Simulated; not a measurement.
# C7H12: single points with varied inputs, part 2 of 2

Gaussian basis; the settings change from run to run.

**8. B2GP-PLYP/def2-TZVPD**

Options: unrestricted orbitals, high accuracy.

File in.yaml:

```yaml
crystal:
  periodic: [false, false, false]
  atoms:
    - {symbol: C, position_ang: [-0.622079, 1.386867, -0.227244]}
    - {symbol: C, position_ang: [0.626486, 0.947393, -1.035470]}
    - {symbol: C, position_ang: [1.106004, -0.300430, -0.284726]}
    - {symbol: C, position_ang: [0.106107, -1.433346, -0.544322]}
    - {symbol: C, position_ang: [-1.142221, -0.993850, 0.264259]}
    - {symbol: C, position_ang: [-0.703337, 0.336700, 0.886860]}
    - {symbol: C, position_ang: [0.779022, 0.070173, 1.164922]}
    - {symbol: H, position_ang: [-1.531561, 1.409122, -0.832298]}
    - {symbol: H, position_ang: [-0.486946, 2.387346, 0.191160]}
    - {symbol: H, position_ang: [1.394124, 1.725167, -1.026120]}
    - {symbol: H, position_ang: [0.398474, 0.730109, -2.081671]}
    - {symbol: H, position_ang: [2.142765, -0.569810, -0.492018]}
    - {symbol: H, position_ang: [-0.101628, -1.556237, -1.609914]}
    - {symbol: H, position_ang: [0.495548, -2.386573, -0.178296]}
    - {symbol: H, position_ang: [-2.031291, -0.877191, -0.359986]}
    - {symbol: H, position_ang: [-1.384815, -1.724330, 1.040039]}
    - {symbol: H, position_ang: [-1.307010, 0.645092, 1.741778]}
    - {symbol: H, position_ang: [0.944788, -0.751004, 1.867539]}
    - {symbol: H, position_ang: [1.317561, 0.954793, 1.515497]}
basis:
  gaussian: {orbitals: def2-TZVPD}
magnetization: {spin_polarized: true, initial_magnetization: 0}
hamiltonian: {xc: {name: B2GP-PLYP}}
accuracy: high
output: {forces: true}
```

Launch:

```bash
$ dft run in.yaml --threads 2 --pin off --events-out ev --progress --plain --max-ram 32768MiB --backend cuda --devices 0, --max-vram 18GiB
```

The log of the run:

```text
Functional definition: B2GP-PLYP
  name "B2GP-PLYP"
  cite "Karton, Tarnopolsky, Lamère, Schatz & Martin, J. Phys. Chem. A 112, 12868 (2008) doi:10.1021/jp801805p"
  cite "Becke, Phys. Rev. A 38, 3098 (1988) doi:10.1103/PhysRevA.38.3098"
  cite "Lee, Yang & Parr, Phys. Rev. B 37, 785 (1988) doi:10.1103/PhysRevB.37.785"
  parameter a = 0.65
  parameter c = 0.36
  exchange = (1 - a)*b88_x + a*exact_x
  correlation = (1 - c)*lyp_c + c*(mp2_os + mp2_ss)
6027 factors; integrals over basis functions are off by at most 3.5e-9 eV
mean field evaluation 1: about -7426.9402 eV, gradient 4.2e1 eV
mean field evaluation 2: about -7427.0456 eV, gradient 4.2e1 eV
mean field evaluation 4: about -7435.5792 eV, gradient 3.7e0 eV
mean field evaluation 8: about -7435.6493 eV, gradient 3.8e-2 eV
mean field evaluation 16: about -7435.6493 eV, gradient 3.1e-6 eV
mean field -7435.64927166 eV, -273.2550706695 hartree, gradient 3.4e-8 eV, S^2 0.000000; 0 other end points of the search recorded, 0 dependent functions left out
7 core orbitals not correlated: weight in the atoms' cores, before any rotation towards them, 1.000 or more for the frozen orbitals, at most 0.000 for the correlated occupied ones
reference -7435.64929853 eV, -273.2550716569 hartree; 20, 20 occupied and 340, 340 virtual orbitals, 6027 factors
second order -36.60213857 eV of doubles, -0.00000000 eV of singles
the calculation of the forces begins
Total energy: -7448.82606841 eV, -273.7393090186 hartree
Atom 0 at    -0.622079     1.386867    -0.227244 Å, force    -0.158667     0.194298    -0.023899 eV/Å
Atom 1 at     0.626486     0.947393    -1.035470 Å, force     0.115653     0.097862    -0.201412 eV/Å
Atom 2 at     1.106004    -0.300430    -0.284726 Å, force     0.207179    -0.056348    -0.053284 eV/Å
Atom 3 at     0.106107    -1.433346    -0.544322 Å, force     0.049611    -0.204122    -0.139181 eV/Å
Atom 4 at    -1.142221    -0.993850     0.264259 Å, force    -0.224595    -0.107675     0.038504 eV/Å
Atom 5 at    -0.703337     0.336700     0.886860 Å, force    -0.131707     0.063146     0.166142 eV/Å
Atom 6 at     0.779022     0.070173     1.164922 Å, force     0.128095     0.011539     0.191549 eV/Å
Atom 7 at    -1.531561     1.409122    -0.832298 Å, force     0.075710    -0.002036     0.050180 eV/Å
Atom 8 at    -0.486946     2.387346     0.191160 Å, force    -0.009125    -0.085098    -0.033626 eV/Å
Atom 9 at     1.394124     1.725167    -1.026120 Å, force    -0.064363    -0.065666     0.001964 eV/Å
Atom 10 at     0.398474     0.730109    -2.081671 Å, force     0.018628     0.017967     0.087047 eV/Å
Atom 11 at     2.142765    -0.569810    -0.492018 Å, force    -0.086243     0.022178     0.015965 eV/Å
Atom 12 at    -0.101628    -1.556237    -1.609914 Å, force     0.017109     0.010397     0.088619 eV/Å
Atom 13 at     0.495548    -2.386573    -0.178296 Å, force    -0.032225     0.081373    -0.028206 eV/Å
Atom 14 at    -2.031291    -0.877191    -0.359986 Å, force     0.074098    -0.009614     0.051613 eV/Å
Atom 15 at    -1.384815    -1.724330     1.040039 Å, force     0.022849     0.061926    -0.064043 eV/Å
Atom 16 at    -1.307010     0.645092     1.741778 Å, force     0.049025    -0.025530    -0.071620 eV/Å
Atom 17 at     0.944788    -0.751004     1.867539 Å, force    -0.010677     0.065568    -0.052167 eV/Å
Atom 18 at     1.317561     0.954793     1.515497 Å, force    -0.040355    -0.070165    -0.024144 eV/Å
Dipole moment:     0.010693     0.000963     0.015990 e Å
```

Run time: 37 s. Hardware: 1 × H100 (card shared with other runs) with 2 threads of AMD EPYC 7R13, shared host; peak host memory 5.8 GiB.

Largest force 0.252 eV/Å, dipole 0.09 D, ⟨S²⟩ 0.000.

**9. BLYP/pcseg-2**

Options: unrestricted orbitals, atoms shaken by 0.15 Å, high accuracy.

File in.yaml:

```yaml
crystal:
  periodic: [false, false, false]
  atoms:
    - {symbol: C, position_ang: [-0.835560, 1.259120, 0.054158]}
    - {symbol: C, position_ang: [0.792389, 0.942850, -0.887348]}
    - {symbol: C, position_ang: [0.998627, -0.509369, 0.081470]}
    - {symbol: C, position_ang: [0.114618, -1.438998, -0.726836]}
    - {symbol: C, position_ang: [-1.104466, -1.249949, -0.019112]}
    - {symbol: C, position_ang: [-0.630407, 0.376282, 1.091001]}
    - {symbol: C, position_ang: [0.671744, 0.044547, 1.286773]}
    - {symbol: H, position_ang: [-1.615207, 1.531502, -0.561306]}
    - {symbol: H, position_ang: [-0.609438, 2.370489, 0.334363]}
    - {symbol: H, position_ang: [1.404885, 1.784298, -0.701625]}
    - {symbol: H, position_ang: [0.694757, 0.771237, -2.259497]}
    - {symbol: H, position_ang: [2.149771, -0.504106, -0.749568]}
    - {symbol: H, position_ang: [-0.182830, -1.571271, -1.496805]}
    - {symbol: H, position_ang: [0.377663, -2.096375, -0.457988]}
    - {symbol: H, position_ang: [-2.132573, -0.671113, -0.232791]}
    - {symbol: H, position_ang: [-1.233534, -1.612723, 1.178509]}
    - {symbol: H, position_ang: [-1.390278, 0.774855, 1.707635]}
    - {symbol: H, position_ang: [0.760775, -0.953537, 1.642200]}
    - {symbol: H, position_ang: [1.483752, 1.067963, 1.729167]}
basis:
  gaussian: {orbitals: pcseg-2}
magnetization: {spin_polarized: true, initial_magnetization: 0}
hamiltonian: {xc: {name: BLYP}}
accuracy: high
```

Same command.

The log of the run:

```text
Functional definition: BLYP
  name "BLYP"
  cite "Becke, Phys. Rev. A 38, 3098 (1988) doi:10.1103/PhysRevA.38.3098"
  cite "Lee, Yang & Parr, Phys. Rev. B 37, 785 (1988) doi:10.1103/PhysRevB.37.785"
  parameter beta = 0.0042
  parameter a = 0.04918
  parameter b = 0.132
  parameter c = 0.2533
  parameter d = 0.349
  exchange = b88_x(beta = beta)
  correlation = lyp_c(a = a, b = b, c = c, d = d)
7212 factors; integrals over basis functions are off by at most 2.5e-8 eV
mean field evaluation 1: about -7399.5338 eV, gradient 8.6e1 eV
mean field evaluation 2: about -7126.1033 eV, gradient 2.3e2 eV
mean field evaluation 4: about -7431.1445 eV, gradient 3.1e1 eV
mean field evaluation 8: about -7435.6920 eV, gradient 5.7e-1 eV
mean field evaluation 16: about -7435.6800 eV, gradient 1.5e-3 eV
mean field -7435.67999595 eV, -273.2561997661 hartree, gradient 2.6e-8 eV, S^2 0.000000; 0 other end points of the search recorded, 0 dependent functions left out
reference -7435.68006560 eV, -273.2562023258 hartree; 27, 27 occupied and 351, 351 virtual orbitals, 7212 factors
Total energy: -7435.68006560 eV, -273.2562023258 hartree
```

Wall time 15 s (1 × H100 (card shared with other runs) with 2 threads of AMD EPYC 7R13, shared host); peak host memory 1.8 GiB.

⟨S²⟩ 0.000.

**10. B3LYP5/def2-mTZVP**

Set apart from the defaults: charge +1, multiplicity 2, a point charge of 2.00 e beside it.

File in.yaml:

```yaml
crystal:
  periodic: [false, false, false]
  atoms:
    - {symbol: C, position_ang: [-0.622079, 1.386867, -0.227244]}
    - {symbol: C, position_ang: [0.626486, 0.947393, -1.035470]}
    - {symbol: C, position_ang: [1.106004, -0.300430, -0.284726]}
    - {symbol: C, position_ang: [0.106107, -1.433346, -0.544322]}
    - {symbol: C, position_ang: [-1.142221, -0.993850, 0.264259]}
    - {symbol: C, position_ang: [-0.703337, 0.336700, 0.886860]}
    - {symbol: C, position_ang: [0.779022, 0.070173, 1.164922]}
    - {symbol: H, position_ang: [-1.531561, 1.409122, -0.832298]}
    - {symbol: H, position_ang: [-0.486946, 2.387346, 0.191160]}
    - {symbol: H, position_ang: [1.394124, 1.725167, -1.026120]}
    - {symbol: H, position_ang: [0.398474, 0.730109, -2.081671]}
    - {symbol: H, position_ang: [2.142765, -0.569810, -0.492018]}
    - {symbol: H, position_ang: [-0.101628, -1.556237, -1.609914]}
    - {symbol: H, position_ang: [0.495548, -2.386573, -0.178296]}
    - {symbol: H, position_ang: [-2.031291, -0.877191, -0.359986]}
    - {symbol: H, position_ang: [-1.384815, -1.724330, 1.040039]}
    - {symbol: H, position_ang: [-1.307010, 0.645092, 1.741778]}
    - {symbol: H, position_ang: [0.944788, -0.751004, 1.867539]}
    - {symbol: H, position_ang: [1.317561, 0.954793, 1.515497]}
basis:
  gaussian: {orbitals: def2-mTZVP, point_charges: [{charge: 2.00, position_ang: [4.894, -0.494, -0.759]}]}
total_charge: 1
magnetization: {spin_polarized: true, initial_magnetization: 1}
hamiltonian: {xc: {name: B3LYP5}}
```

Launch:

```bash
$ dft run in.yaml --threads 2 --pin off --events-out ev --progress --plain --max-ram 32768MiB --backend cpu
```

The log of the run:

```text
Functional definition: B3LYP5
  name "B3LYP5"
  cite "Stephens, Devlin, Chabalowski & Frisch, J. Phys. Chem. 98, 11623 (1994) doi:10.1021/j100096a001"
  cite "Becke, Phys. Rev. A 38, 3098 (1988) doi:10.1103/PhysRevA.38.3098"
  cite "Lee, Yang & Parr, Phys. Rev. B 37, 785 (1988) doi:10.1103/PhysRevB.37.785"
  cite "Vosko, Wilk & Nusair, Can. J. Phys. 58, 1200 (1980) doi:10.1139/p80-159"
  parameter a0 = 0.2
  parameter ax = 0.72
  parameter ac = 0.81
  exchange = (1 - a0 - ax)*slater_x + ax*b88_x + a0*exact_x
  correlation = (1 - ac)*vwn5_c + ac*lyp_c
1816 factors; their error is unknown
mean field evaluation 1: about -7411.5276 eV, gradient 7.3e1 eV
mean field evaluation 2: about -7320.1588 eV, gradient 1.4e2 eV
mean field evaluation 4: about -7436.4259 eV, gradient 1.1e1 eV
mean field evaluation 8: about -7437.0793 eV, gradient 2.8e-1 eV
mean field evaluation 16: about -7436.9707 eV, gradient 1.4e-2 eV
mean field evaluation 32: about -7436.9708 eV, gradient 1.6e-5 eV
mean field -7436.97075520 eV, -273.3036342937 hartree, gradient 1.6e-5 eV, S^2 0.752669; 7 other end points of the search recorded, 0 dependent functions left out
reference -7436.97103516 eV, -273.3036445820 hartree; 27, 26 occupied and 142, 143 virtual orbitals, 1816 factors
Total energy: -7436.97103516 eV, -273.3036445820 hartree
```

It took 19 s on 2 threads of AMD EPYC 7R13, shared host; peak memory 0.67 GiB.

⟨S²⟩ 0.753.

**11. All runs side by side**

| level | charge | multiplicity | geometry | functions | energy (eV) | time |
| --- | --- | --- | --- | --- | --- | --- |
| MP2/6-31++G** | 0 | 1 | relaxed, point charge | 205 | -7432.826 | 95 s |
| SVWN5/6-31G* | 0 | 1 | relaxed | 129 | -7385.133 | 0.85 s |
| B3LYP/STO-3G | 0 | 3 | relaxed | 47 | -7353.638 | 21 s |
| revPBE/def2-mTZVP | 0 | 1 | relaxed | 169 | -7455.766 | 2.5 s |
| wB97/STO-3G | 0 | 1 | relaxed | 47 | -7367.728 | 7.5 s |
| revPBE/def2-SVPD | 0 | 1 | shaken | 236 | -7427.239 | 6 s |
| B2GP-PLYP/def2-TZVPD | 0 | 1 | relaxed | 367 | -7448.826 | 37 s |
| BLYP/pcseg-2 | 0 | 1 | shaken | 378 | -7435.680 | 15 s |
| B3LYP5/def2-mTZVP | 1 | 2 | relaxed, point charge | 169 | -7436.971 | 19 s |

**12. Outcome**

The summary covers parts 1 to 2.

| quantity | value |
| --- | --- |
| runs | 9 |
| quickest | SVWN5/6-31G*, 0.85 s |
| slowest | MP2/6-31++G**, 95 s |
| spread of total energies, same state and geometry | 88.0 eV |
| dipole, same state and geometry | 0.03 to 0.09 D |

**Reading.** Run time spans a factor of 111, from SVWN5/6-31G* to MP2/6-31++G**. The jobs differ in tasks and options as well as level. Total energies at one charge and spin differ by 88 eV between levels, so only differences within one level mean anything. At the PBE0-D4/def2-TZVP geometry and in the same state, runs without warnings or point charges leave forces up to 0.84 eV/Å (wB97/STO-3G).
